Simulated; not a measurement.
# EuZrF4: a trial structure relaxed, part 3 of 4

Where does this trial cell of EuZrF4 go when cell and atoms are let free?

DFT PBE, scalar-relativistic, plane waves, PAW. The steps go on from the part before.

### Step 4. Full relaxation

The end of the coarse run is made exact in the group found at a tolerance of 0.06 Å and reduced to its primitive cell.

Input file input.yaml:

```yaml
crystal:
  lattice:
    - [4.0194137311, 0.0, 0.0]
    - [0.0, 4.0194137311, 0.0]
    - [0.0, 0.0, 5.6114362126]
  atoms:
    - { symbol: Eu, position: [0.5, 0.5, 0.0], spin: 7.39 }
    - { symbol: Zr, position: [0.0, 0.0, 0.5], spin: -0.99 }
    - { symbol: F, position: [0.0, 0.5, 0.2727964503] }
    - { symbol: F, position: [0.5, 0.0, 0.2727964503] }
    - { symbol: F, position: [0.0, 0.5, 0.7272035497] }
    - { symbol: F, position: [0.5, 0.0, 0.7272035497] }
basis:
  ecutwfc: 420
kpoints:
  mp_grid: { grid: [10, 10, 8] }
hamiltonian:
  xc: pbe
scf:
  occupations: { method: gaussian, width: 0.1 }
output:
  forces: true
  stress: true
  eigenvalues: true
  populations: true
magnetization:
  spin_polarized: true
relax:
  adjacent_minimum: "off"
  f_tol: 0.01
  max_steps: 80
  cell: { stress_tol: 0.05 }
```

Run with:

```
> dft run input.yaml --threads 1 --pin off --max-ram 2560MiB --backend cpu --events-out ev --progress --plain --runs-dir out
```

What it wrote:

```text
Warning: where an SCF of this run starts from atoms to list the orders of its open shells, Eu (site 0, from 0) starts with 6.32 μB on its 4f shell and 0.68 μB on its 5d shell, in the place of the 7.39 μB that the deck gives it: its open shells can hold no more by Hund's first rule. To start from spheres of the given moment, type scf.initial_density.shell_occupations: []
Warning: RAYON_NUM_THREADS=1 ignored (pool sized by the plan → 1); use --threads N
Eu: projections on atomic orbitals take those of the free atom [Kr 4d10] 4f7 5s2 5p6 5d0 6s2, of charge +0.00 (hamiltonian.pseudopotentials.projection_atoms); the dataset's partial waves leave at most 1.0e-3 of an orbital's norm unspanned inside its sphere
Engine: dft, aarch64-unknown-linux-gnu
Pseudopotentials: kind: paw
Pseudopotential: Eu, paw, valence charge 17, recommended cutoff 420 eV (normal), Eu.paw
Pseudopotential: Zr, paw, valence charge 12, recommended cutoff 420 eV (normal), Zr.paw
Pseudopotential: F, paw, valence charge 7, recommended cutoff 420 eV (normal), F.paw
Functional definition: PBE
  parameter kappa = 0.804
  parameter beta = 0.06672455060314922
  exchange = pbe_x(kappa = kappa, mu = beta*pi^2/3)
  correlation = pbe_c(beta = beta)
Crystal: 6 atoms, lattice volume = 90.657 Å³
Basis set: ecut = 420 eV, 1771 PW (Γ), exchange–correlation on 54×54×80 points (8 copies of the dense FFT grid, shifted against one another)
Bands: 40, of which v1, the nominal top of the filled ones, is band 29 counted from 1 (28 counted from 0)
Symmetry: 16 space group operations
Space group: P4/mmm (ITA 123), of the structure as read, at distance tolerance 4.5e-5 Å
Magnetic group: BNS 123.339 (UNI 999), of the structure as read, at distance tolerance 4.5e-5 Å
k-points: 105 of 800
Non-local potential: Eu, projectors of the file, l = 0: 3, l = 1: 2, l = 2: 2, l = 3: 3
Non-local potential: Zr, projectors of the file, l = 0: 3, l = 1: 2, l = 2: 2, l = 3: 2
Non-local potential: F, projectors of the file, l = 0: 2, l = 1: 2, l = 2: 1
PAW form: soft (Blöchl's): semilocal exchange-correlation on the pseudo side does not see the compensation charge
PAW one-centre angular grid: Eu, 590 points (default); XC on 64 Gauss nodes
PAW one-centre angular grid: Zr, 590 points (default); XC on 64 Gauss nodes
PAW one-centre angular grid: F, 110 points (default); XC on 64 Gauss nodes
Initial density: superposition of atomic densities (chi_scale 0.1, normalization cell, long waves kept (reshape's long-wave potential 0.23 eV rms))
Starting moments: Σ|m| = 8.38 μB on 2 of 6 sites
Initial wavefunctions: pseudopotential atomic-orbital guess
Functional: x = pbe(κ = 0.804, μ = 0.2195149727645171), c = pbe(β = 0.06672455060314922)
SCF iter   1: F=—  HF=-16194.508904 eV  |F-HF|=—  |Δ(HF+E_count)|=         —  Δρ=6.87e-2 (↑5.38e-2 ↓6.87e-2)  dr2=2.65e1  dr2_m=3.40e-1  M=5.004 μB ∫|m|=7.686 μB  β_m=0.30  ethr=3.10e-3  ⟨swp⟩=5.8  Hψ=29956  notcnv=0
Mixer restart at iter 1: flushing history
preconditioner: auto → Kerker (q_TF=auto, 2.525 Å⁻¹)  [metal: Δε(μ)=0.002 eV  Ē_g=12.995 eV  σ=0.100 eV  W_gap=0.01  n_scr=28 (ndim 8)  ℏωp=26.7 eV  f_vac=0.000  D(μ)=14.48/eV (n_scr^D=228)]
spin=Collinear: Kerker preconditioning applied to the charge; magnetization (m = ρ↑ − ρ↓) channel mixes plain (no charge-response kernel on spin).
SCF iter   2: F=—  HF=-16193.192077 eV  |F-HF|=—  |Δ(HF+E_count)|=    1.32e0  Δρ=4.70e-2 (↑3.49e-2 ↓4.70e-2)  dr2=1.48e1  dr2_m=2.23e-1  M=5.000 μB ∫|m|=7.815 μB  β_m=0.62  ethr=3.10e-3  ⟨swp⟩=3.0  Hψ=18118  notcnv=0  defer=525
SCF iter   3: F=—  HF=-16190.208789 eV  |F-HF|=—  |Δ(HF+E_count)|=    2.98e0  Δρ=1.77e-2 (↑1.77e-2 ↓1.44e-2)  dr2=1.22e0  dr2_m=5.34e-2  M=4.937 μB ∫|m|=8.402 μB  β_m=0.66  ethr=3.10e-3  ⟨swp⟩=3.1  Hψ=19805  notcnv=0  defer=501
SCF iter   4: F=—  HF=-16190.634212 eV  |F-HF|=—  |Δ(HF+E_count)|=   4.25e-1  Δρ=1.38e-2 (↑1.38e-2 ↓7.31e-3)  dr2=2.94e-1  dr2_m=3.11e-2  M=4.954 μB ∫|m|=8.616 μB  β_m=0.83  ethr=2.14e-3  ⟨swp⟩=3.1  Hψ=14734  notcnv=0  defer=537
SCF iter   5: F=—  HF=-16191.209661 eV  |F-HF|=—  |Δ(HF+E_count)|=         —  Δρ=7.74e-3 (↑7.74e-3 ↓2.72e-3)  dr2=1.31e-1  dr2_m=8.91e-3  M=5.088 μB ∫|m|=8.720 μB  β_m=0.83  ethr=5.15e-4  ⟨swp⟩=3.4  Hψ=18475  notcnv=0  defer=815
Mixer restart at iter 5: flushing history
SCF iter   6: F=—  HF=-16191.287525 eV  |F-HF|=—  |Δ(HF+E_count)|=   7.79e-2  Δρ=3.28e-3 (↑3.28e-3 ↓1.86e-3)  dr2=5.31e-2  dr2_m=6.68e-4  M=5.095 μB ∫|m|=8.749 μB  β_m=0.91  ethr=2.30e-4  ⟨swp⟩=2.8  Hψ=16177  notcnv=0  defer=828
SCF iter   7: F=—  HF=-16191.301296 eV  |F-HF|=—  |Δ(HF+E_count)|=   1.38e-2  Δρ=3.28e-3 (↑3.28e-3 ↓1.45e-3)  dr2=2.65e-2  dr2_m=1.75e-3  M=5.070 μB ∫|m|=8.807 μB  β_m=0.76  ethr=9.31e-5  ⟨swp⟩=2.2  Hψ=14346  notcnv=0  defer=831
SCF iter   8: F=—  HF=-16191.289210 eV  |F-HF|=—  |Δ(HF+E_count)|=   1.21e-2  Δρ=2.15e-3 (↑2.15e-3 ↓1.16e-3)  dr2=7.01e-3  dr2_m=9.63e-4  M=5.058 μB ∫|m|=8.811 μB  β_m=0.88  ethr=4.65e-5  ⟨swp⟩=2.4  Hψ=16652  notcnv=0  defer=913
SCF iter   9: F=—  HF=-16191.295195 eV  |F-HF|=—  |Δ(HF+E_count)|=   5.99e-3  Δρ=6.13e-4 (↑6.13e-4 ↓5.40e-4)  dr2=1.74e-3  dr2_m=3.78e-5  M=5.060 μB ∫|m|=8.799 μB  β_m=0.94  ethr=1.23e-5  ⟨swp⟩=2.1  Hψ=15163  notcnv=0  defer=923
SCF iter  10: F=—  HF=-16191.295348 eV  |F-HF|=—  |Δ(HF+E_count)|=   1.53e-4  Δρ=5.76e-4 (↑5.76e-4 ↓5.71e-4)  dr2=8.24e-4  dr2_m=1.04e-6  M=5.059 μB ∫|m|=8.799 μB  β_m=0.79  ethr=3.04e-6  ⟨swp⟩=2.0  Hψ=13542  notcnv=0  defer=929
SCF iter  11: F=—  HF=-16191.295210 eV  |F-HF|=—  |Δ(HF+E_count)|=   1.38e-4  Δρ=2.22e-4 (↑2.22e-4 ↓1.11e-4)  dr2=1.27e-4  dr2_m=1.04e-5  M=5.059 μB ∫|m|=8.800 μB  β_m=0.89  ethr=1.45e-6  ⟨swp⟩=2.3  Hψ=13107  notcnv=0  defer=941
SCF iter  12: F=—  HF=-16191.295265 eV  |F-HF|=—  |Δ(HF+E_count)|=   5.53e-5  Δρ=4.19e-5 (↑4.19e-5 ↓3.63e-5)  dr2=1.75e-5  dr2_m=4.40e-8  M=5.059 μB ∫|m|=8.799 μB  β_m=0.95  ethr=2.22e-7  ⟨swp⟩=2.0  Hψ=14154  notcnv=0  defer=925
SCF iter  13: F=—  HF=-16191.296460 eV  |F-HF|=—  |Δ(HF+E_count)|=   1.20e-3  Δρ=2.75e-5 (↑2.75e-5 ↓2.69e-5)  dr2=2.39e-6  dr2_m=2.62e-7  M=5.059 μB ∫|m|=8.799 μB  β_m=0.97  ethr=3.07e-8  ⟨swp⟩=2.1  Hψ=13371  notcnv=0  defer=926
SCF iter  14: F=—  HF=-16191.296463 eV  |F-HF|=—  |Δ(HF+E_count)|=   2.82e-6  Δρ=9.65e-6 (↑7.93e-6 ↓9.65e-6)  dr2=6.28e-7  dr2_m=5.10e-9  M=5.059 μB ∫|m|=8.799 μB  β_m=0.99  ethr=4.19e-9  ⟨swp⟩=2.0  Hψ=13089  notcnv=0  defer=926
SCF iter  15: F=-16191.296463 eV  HF=-16191.296463 eV  |F-HF|=5.80e-8  |Δ(HF+E_count)|=   1.89e-7  Δρ=5.11e-6 (↑3.62e-6 ↓5.11e-6)  dr2=8.91e-8  dr2_m=5.15e-9  M=5.059 μB ∫|m|=8.799 μB  ethr=1.75e-10  ⟨swp⟩=10.4  Hψ=46156  notcnv=0
SCF 1 converged in 15 iterations: F = -16191.296463 eV  dr2 = 8.91e-8
relax step   1: F+E_penalty+E_count = -16191.29646344 eV  Δ(F+E_penalty+E_count) = +0.000e0 eV  max|allowed force component| = 7.900e-4 eV/Å  Δτ_max = 0.0000 Å  P = +0.022 GPa  Ω = 90.657 Å³  (15 SCF iters, dr2 threshold 1.00e-7 eV, accepted)
Crystal: 6 atoms, lattice volume = 90.681 Å³
Initial density: handed on by an earlier stage of this run
Starting moments: Σ|m| = 8.38 μB on 2 of 6 sites; this step starts from the density that it was given
Initial wavefunctions: those handed on with the density
iter 1 solved again at ethr=3.97e-8 eV; its pass at ethr=3.10e-3 eV (dr2=2.26e-5 eV) is discarded
SCF iter   1: F=—  HF=-16191.296383 eV  |F-HF|=—  |Δ(HF+E_count)|=         —  Δρ=2.86e-4 (↑2.86e-4 ↓2.71e-4)  dr2=2.60e-5  dr2_m=5.91e-5  M=5.059 μB ∫|m|=8.799 μB  β_m=0.65  ethr=3.97e-8  ⟨swp⟩=3.1  Hψ=41842  notcnv=0
preconditioner: auto → Kerker (q_TF=auto, 2.525 Å⁻¹)  [metal: Δε(μ)=0.036 eV  Ē_g=16.154 eV  σ=0.100 eV  W_gap=0.20  n_scr=28 (ndim 8)  ℏωp=28.4 eV  f_vac=0.075  D(μ)=1.00/eV (n_scr^D=2)]
spin=Collinear: Kerker preconditioning applied to the charge; magnetization (m = ρ↑ − ρ↓) channel mixes plain (no charge-response kernel on spin).
SCF iter   2: F=—  HF=-16191.296424 eV  |F-HF|=—  |Δ(HF+E_count)|=   4.08e-5  Δρ=1.17e-4 (↑1.14e-4 ↓1.17e-4)  dr2=1.66e-5  dr2_m=9.60e-6  M=5.059 μB ∫|m|=8.799 μB  β_m=0.65  ethr=3.97e-8  ⟨swp⟩=2.0  Hψ=12701  notcnv=0
SCF iter   3: F=—  HF=-16191.296430 eV  |F-HF|=—  |Δ(HF+E_count)|=   5.39e-6  Δρ=2.04e-5 (↑2.04e-5 ↓1.80e-5)  dr2=5.99e-6  dr2_m=4.16e-8  M=5.058 μB ∫|m|=8.800 μB  β_m=0.82  ethr=2.91e-8  ⟨swp⟩=2.0  Hψ=12590  notcnv=0
SCF iter   4: F=—  HF=-16191.296429 eV  |F-HF|=—  |Δ(HF+E_count)|=   6.88e-7  Δρ=1.84e-5 (↑1.84e-5 ↓1.77e-5)  dr2=1.19e-6  dr2_m=2.59e-8  M=5.058 μB ∫|m|=8.800 μB  β_m=0.75  ethr=1.05e-8  ⟨swp⟩=2.1  Hψ=10843  notcnv=0
SCF iter   5: F=—  HF=-16191.296429 eV  |F-HF|=—  |Δ(HF+E_count)|=   9.71e-8  Δρ=7.79e-6 (↑7.79e-6 ↓7.37e-6)  dr2=2.89e-7  dr2_m=1.09e-8  M=5.058 μB ∫|m|=8.800 μB  β_m=0.88  ethr=2.08e-9  ⟨swp⟩=2.0  Hψ=11795  notcnv=0
SCF iter   6: F=—  HF=-16191.296429 eV  |F-HF|=—  |Δ(HF+E_count)|=   1.35e-7  Δρ=6.47e-6 (↑6.47e-6 ↓4.53e-6)  dr2=1.16e-7  dr2_m=5.47e-9  M=5.058 μB ∫|m|=8.800 μB  β_m=0.75  ethr=5.07e-10  ⟨swp⟩=2.0  Hψ=13280  notcnv=0
SCF iter   7: F=—  HF=-16191.296429 eV  |F-HF|=—  |Δ(HF+E_count)|=   2.09e-8  Δρ=2.76e-6 (↑2.76e-6 ↓1.84e-6)  dr2=3.91e-8  dr2_m=8.08e-10  M=5.058 μB ∫|m|=8.800 μB  β_m=0.87  ethr=2.04e-10  ⟨swp⟩=2.0  Hψ=11958  notcnv=0
SCF iter   8: F=—  HF=-16191.296429 eV  |F-HF|=—  |Δ(HF+E_count)|=   2.77e-9  Δρ=1.24e-6 (↑9.06e-7 ↓1.24e-6)  dr2=7.03e-9  dr2_m=2.36e-10  M=5.058 μB ∫|m|=8.800 μB  β_m=0.94  ethr=6.86e-11  ⟨swp⟩=2.1  Hψ=12288  notcnv=0
SCF iter   9: F=-16191.296429 eV  HF=-16191.296429 eV  |F-HF|=7.19e-9  |Δ(HF+E_count)|=   1.18e-8  Δρ=1.69e-6 (↑1.69e-6 ↓1.21e-6)  dr2=8.86e-9  dr2_m=6.95e-10  M=5.058 μB ∫|m|=8.800 μB  ethr=1.23e-11  ⟨swp⟩=2.1  Hψ=26470  notcnv=0
SCF 2 converged in 9 iterations: F = -16191.296429 eV  dr2 = 8.86e-9
relax step   2: F+E_penalty+E_count = -16191.29642895 eV  Δ(F+E_penalty+E_count) = +3.449e-5 eV  max|allowed force component| = 3.970e-3 eV/Å  Δτ_max = 0.0001 Å  P = -0.004 GPa  Ω = 90.681 Å³  energy of the carried Pulay correction = -7.446e-5 eV  (9 SCF iters, dr2 threshold 1.64e-8 eV, accepted)
Initial wavefunctions: pseudopotential atomic-orbital guess (no wavefunctions were taken with the density)
iter 1 solved again at ethr=7.17e-9 eV; its pass at ethr=3.10e-3 eV (dr2=4.08e-6 eV) is discarded
SCF iter   1: F=—  HF=-16191.296468 eV  |F-HF|=—  |Δ(HF+E_count)|=         —  Δρ=9.07e-6 (↑7.86e-6 ↓9.07e-6)  dr2=2.57e-8  dr2_m=2.65e-9  M=5.058 μB ∫|m|=8.800 μB  β_m=0.65  ethr=7.17e-9  ⟨swp⟩=4.3  Hψ=61897  notcnv=0
preconditioner: auto → Kerker (q_TF=auto, 2.525 Å⁻¹)  [metal: Δε(μ)=0.037 eV  Ē_g=16.156 eV  σ=0.100 eV  W_gap=0.20  n_scr=28 (ndim 8)  ℏωp=28.4 eV  f_vac=0.075  D(μ)=0.99/eV (n_scr^D=2)]
spin=Collinear: Kerker preconditioning applied to the charge; magnetization (m = ρ↑ − ρ↓) channel mixes plain (no charge-response kernel on spin).
SCF iter   2: F=—  HF=-16191.296469 eV  |F-HF|=—  |Δ(HF+E_count)|=   1.40e-6  Δρ=3.43e-6 (↑2.98e-6 ↓3.43e-6)  dr2=5.07e-9  dr2_m=3.75e-10  M=5.058 μB ∫|m|=8.800 μB  β_m=0.65  ethr=4.51e-11  ⟨swp⟩=2.7  Hψ=14039  notcnv=0
SCF iter   3: F=—  HF=-16191.296469 eV  |F-HF|=—  |Δ(HF+E_count)|=   2.02e-7  Δρ=5.43e-7 (↑5.43e-7 ↓3.34e-7)  dr2=1.42e-9  dr2_m=4.36e-11  M=5.058 μB ∫|m|=8.800 μB  β_m=0.61  ethr=8.90e-12  ⟨swp⟩=2.0  Hψ=13112  notcnv=0
SCF iter   4: F=—  HF=-16191.296469 eV  |F-HF|=—  |Δ(HF+E_count)|=  4.44e-10  Δρ=2.74e-7 (↑2.23e-7 ↓2.74e-7)  dr2=8.33e-10  dr2_m=2.36e-12  M=5.058 μB ∫|m|=8.800 μB  β_m=0.80  ethr=2.50e-12  ⟨swp⟩=1.5  Hψ=9141  notcnv=0
SCF iter   5: F=—  HF=-16191.296469 eV  |F-HF|=—  |Δ(HF+E_count)|=  3.26e-10  Δρ=1.30e-7 (↑1.22e-7 ↓1.30e-7)  dr2=8.23e-11  dr2_m=3.77e-12  M=5.058 μB ∫|m|=8.800 μB  β_m=0.90  ethr=1.46e-12  ⟨swp⟩=2.3  Hψ=12490  notcnv=0
SCF iter   6: F=—  HF=-16191.296469 eV  |F-HF|=—  |Δ(HF+E_count)|=  1.04e-10  Δρ=7.96e-8 (↑6.54e-8 ↓7.96e-8)  dr2=3.16e-11  dr2_m=9.10e-13  M=5.058 μB ∫|m|=8.800 μB  β_m=0.95  ethr=1.00e-12  ⟨swp⟩=1.0  Hψ=8410  notcnv=0
SCF iter   7: F=-16191.296469 eV  HF=-16191.296469 eV  |F-HF|=3.64e-12  |Δ(HF+E_count)|=  1.46e-11  Δρ=4.19e-8 (↑3.67e-8 ↓4.19e-8)  dr2=8.79e-12  dr2_m=2.24e-13  M=5.058 μB ∫|m|=8.800 μB  ethr=1.00e-12  ⟨swp⟩=2.9  Hψ=25432  notcnv=0
SCF 3 converged in 7 iterations: F = -16191.296469 eV  dr2 = 8.79e-12
relax step   3: F+E_penalty+E_count = -16191.29646949 eV  Δ(F+E_penalty+E_count) = -4.054e-5 eV  max|allowed force component| = 3.997e-3 eV/Å  Δτ_max = 0.0000 Å  P = -0.003 GPa  Ω = 90.681 Å³  stress off target by 3.03e-2 GPa  SCF on the basis re-selected at this cell (its energy is not comparable with the rows above)  (7 SCF iters)
basis re-selected at this cell: Δ(F+E_penalty+E_count) = -4.054e-5 eV, ΔP = +0.002 GPa vs the last step (what re-selecting the basis moved, of the pressure what is left beyond the Pulay correction that the steps carried, after the strain that the cell walked since its last selection, with what the two solves' SCF thresholds leave and, on support functions, any second-order correction that the steps lacked; it is no measure of the basis error at this ecutwfc). This SCF's stress stands 3.03e-2 GPa from its target on what of the cell is left free (relax.cell.stress_tol is 5.00e-2 GPa) and its largest allowed force component is 4.00e-3 eV/Å (relax.f_tol is 1.00e-2 eV/Å): within both
SCF converged after 7 iterations
Magnetization: 5.0580 μB (31.0290 up, 25.9710 down)
Absolute magnetization: 8.8027 μB (∫|ρ↑−ρ↓|, with the PAW one-centre terms)
Spin contamination: 1.8971 ħ² per cell (⟨S²⟩ above its minimum at these occupations)
Per-site moments (μB) at R_I (Å): [(6.718636771716827, 1.0420931586790096), (-0.9051147867748496, 0.9819642631981603), (-0.030098647957152603, 0.9819642631981607), (-0.030098647957153155, 0.9819642631981607), (-0.03009864795715234, 0.9819642631981603), (-0.030098647957152728, 0.9819642631981603)]
Free energy (F): -16191.296469 eV
Harris-Foulkes:  -16191.296469 eV  (|F-HF|=3.64e-12)
Internal energy: -16191.291519 eV  (E = F + TS)
E sigma→0 (E₀):  -16191.293994 eV
Entropy (-TS):   -0.004950 eV (-0.825 meV/atom)
Fermi energy:    11.877666 eV
--- Per-component energies (eV) ---
  E_band       = -202.034745
  E_kinetic    = 1510.999835
  E_local      = -4810.987387  (includes V_loc(G=0)·N_el)
  E_nonlocal   = 857.963128
  E_hartree    = 1808.191671
  E_xc         = -658.090781
  E_vxc        = -802.888548  (∫ρ·V_xc dr)
  E_paw        = -10149.311496  (= ΣΔE_a)
  E_vpaw       = -573.513413  (= ΣTr[D̂ρ^β])
  E_aug_tail   = 0.008360  (compensation charges beyond the density's cutoff)
  E_ewald      = -4750.064850
  E_smearing   = -0.004950  (= −TS)
  E_closure    = -0.000000  (closes the sum)
  Σ components = -16191.296469   (vs F -16191.296469, Δ=0.00e0)
--- Forces (eV/Å), atoms counted from 1 ---
  atom   1  Eu     0.00000000     0.00000000     0.00000000
  atom   2  Zr     0.00000000     0.00000000     0.00000000
  atom   3  F      0.00000000     0.00000000    -0.00399741
  atom   4  F     -0.00000000     0.00000000    -0.00399741
  atom   5  F      0.00000000     0.00000000     0.00399741
  atom   6  F     -0.00000000     0.00000000     0.00399741
  max |Σ_I F_I| component: 1.08e-19 eV/Å
--- Stress (GPa, compression-positive) ---
       -0.019116       0.000000       0.000000
        0.000000      -0.019116       0.000000
        0.000000       0.000000       0.030310
  P = ⅓ Tr σ = -0.0026 GPa (-0.026 kbar)
--- Band table (eV; the first three rows and the last of 210) ---
  k-point 0 ↑: bands = ["-38.0724", "-30.1478", "-16.5847", "-16.0028", "-16.0028", "-14.8282", "-14.5055", "-14.1920", "-14.1769", "-9.0241", "-9.0241", "-8.6962", "2.3987", "2.7649", "2.8287", "2.8287", "3.5314", "3.5314", "4.4789", "4.4789", "4.6041", "4.6041", "4.8181", "4.9374", "11.4181", "11.4227", "11.4227", "11.4657", "11.5025", "11.5324", "11.5324", "11.5851", "12.6930", "13.4169", "13.7161", "13.8061", "15.1197", "15.1197", "15.3636", "15.9636"]
  k-point 1 ↑: bands = ["-38.0724", "-30.1478", "-16.5819", "-16.0027", "-16.0027", "-14.8500", "-14.4980", "-14.1852", "-14.1708", "-9.0242", "-9.0242", "-8.7005", "2.4667", "2.8248", "2.8459", "2.8459", "3.4875", "3.4875", "4.4900", "4.4900", "4.6229", "4.6229", "4.7084", "4.8486", "11.4160", "11.4226", "11.4226", "11.4966", "11.5325", "11.5325", "11.5796", "11.5952", "12.7726", "13.4442", "13.6904", "13.9080", "15.1203", "15.1203", "15.3178", "15.9050"]
  k-point 2 ↑: bands = ["-38.0724", "-30.1478", "-16.5752", "-16.0027", "-16.0027", "-14.8980", "-14.4779", "-14.2070", "-14.1241", "-9.0245", "-9.0245", "-8.7108", "2.6603", "2.8973", "2.8973", "2.9946", "3.3776", "3.3776", "4.4196", "4.5105", "4.5105", "4.6110", "4.6689", "4.6689", "11.4109", "11.4223", "11.4223", "11.4918", "11.5327", "11.5327", "11.5679", "11.9307", "13.0080", "13.5151", "13.6069", "14.1795", "15.1220", "15.1220", "15.2034", "15.7351"]
  k-point 104 ↓: bands = ["-38.8666", "-27.0086", "-17.3811", "-17.3811", "-17.0549", "-14.6060", "-14.6060", "-14.1693", "-14.1693", "-6.8540", "-6.6430", "-6.6430", "2.4792", "2.9878", "3.1565", "3.2230", "3.5586", "3.5586", "4.0799", "4.5309", "4.5309", "4.6192", "4.6962", "4.7283", "11.5698", "11.6219", "12.6476", "12.8625", "12.8625", "14.3502", "15.8977", "15.8977", "16.0056", "16.0056", "16.0772", "16.1533", "16.1533", "16.1725", "16.3698", "16.4811"]
--- Relaxed structure (2 steps of the walk, 2 accepted, 1 SCFs on fresh bases) ---
  F+E_penalty+E_count = -16191.29646949 eV   max|allowed force component| = 3.997e-3 eV/Å   (the final SCF, on the basis selected at the relaxed cell)
  cell:  # Å, volume = 90.6813 Å³
    - [4.022940794755377, -4.3080101852812664e-35, 0.0]
    - [-4.3080101852812664e-35, 4.022940794755377, 0.0]
    - [0.0, 0.0, 5.6031273774700034]
  atoms:
    - { symbol: Eu, position: [0.5, 0.5, 8.050539792075431e-22] }
    - { symbol: Zr, position: [-3.119511263982175e-38, 0.0, 0.5] }
    - { symbol: F, position: [5.303169148769694e-37, 0.5, 0.27278227860817106] }
    - { symbol: F, position: [0.5, 1.871706758389299e-37, 0.27278227860817106] }
    - { symbol: F, position: [5.303169148769694e-37, 0.5, 0.7272177213918288] }
    - { symbol: F, position: [0.5, 0.0, 0.7272177213918288] }
--- Löwdin populations: 6 sites ---
  site symbol       q [e]    m [muB]
     0     Eu     16.2460     6.9000
     1     Zr     10.9188    -1.7658
     2      F      7.4306    -0.0171
     3      F      7.4306    -0.0171
     4      F      7.4306    -0.0171
     5      F      7.4306    -0.0171
  spilling = 0.001980 (of n_electrons = 57.000000)
```

Run time: 5.5 min. Hardware: 1 thread of Arm Neoverse N1, shared host; peak memory 0.85 GiB.

The steps of the relaxation:

| step | energy from step 1 (eV/cell) | largest force component (eV/Å) | pressure (GPa) | volume (Å³) |
| --- | --- | --- | --- | --- |
| 1 | 0.0000 | 0.0008 | 0.02 | 90.66 |
| 2 | 0.0000 | 0.0040 | 0.00 | 90.68 |
| 3 | 0.0000 | 0.0040 | 0.00 | 90.68 |

Step 1 is the start. Step 3 repeats the geometry before it on a plane-wave basis chosen anew for that cell, so its energy need not be comparable with the rows above.

|  | before | after | change |
| --- | --- | --- | --- |
| a (Å) | 4.019 | 4.023 | +0.1 % |
| b (Å) | 4.019 | 4.023 | +0.1 % |
| c (Å) | 5.611 | 5.603 | -0.1 % |
| volume (Å³/atom) | 15.11 | 15.11 | 0.0 % |
| shortest distance (Å) | 2.380 | 2.381 | 0.0 % |
| space group (0.01 Å) | P4/mmm | P4/mmm | same |

Forces and stress were held to the start's 16 operations: a distortion of lower symmetry was not tested.

Per atom:

```tsv
atom	moment in the atom's sphere (μB)	Löwdin electrons
Eu1	6.72	16.25
Zr2	-0.91	10.92
F3	-0.03	7.43
F4	-0.03	7.43
F5	-0.03	7.43
F6	-0.03	7.43
```

(Continued in part 4 of 4.)
